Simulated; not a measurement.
# CaPb: the effect of functional

CaPb:

```
Pb Ca
1.0
     3.56664    0.00000    0.00000
     0.00000    3.56664    0.00000
     0.00000    0.00000    4.62751
Pb Ca
1 1
Direct
  0.50000 0.50000 0.50000
  0.00000 0.00000 0.00000
```

The cell comes from a database or a generator and needn't be the stable form of this composition.

Alike in all runs:

| Quantity | Value |
| --- | --- |
| Program | unnamed code |
| Task | projected density of states |
| Potentials or basis | built-in PAW |
| k mesh | 4 × 4 × 4 |
| Occupations | fermi-dirac, width 0.05 eV |
| Spin | no spin polarisation |

```tsv
functional	cutoff	pressure (GPa)
LDA	420 eV (not typed: the program's choice for these potentials)	?
PBEsol	420 eV (not typed: the program's choice for these potentials)	-0.8
r2SCAN	500 eV (not typed: the program's choice for these potentials)	0.0
HSE06	420 eV (not typed: the program's choice for these potentials)	0.6
PBE0	420 eV (not typed: the program's choice for these potentials)	0.5
r2SCAN0	500 eV (not typed: the program's choice for these potentials)	-0.5
```

Task: What does the run with functional LDA give?

Result: Pressure -2.5 GPa.

Caveats: all runs use coarse meshes; the PAW data sets come from PBE, with cores solved anew for the run's functional, which leaves a small shift of forces and pressure; the density of states is complete only up to the lowest level of the last band computed; the thresholds are loose for stress (some runs).

Timing: 6 timed runs behind this (inputs of 2 atoms) took 1.5 to 37 s of wall time each (median 11 s), on 2 threads of Intel Xeon Platinum 8259CL (Skylake/Cascade Lake). Launch command: `dft run input.yaml --threads 2 --pin off --max-ram 5632MiB --backend cpu --events-out ev --progress --plain --runs-dir out`. The hosts were shared, so the times are rough. The program was a development build.
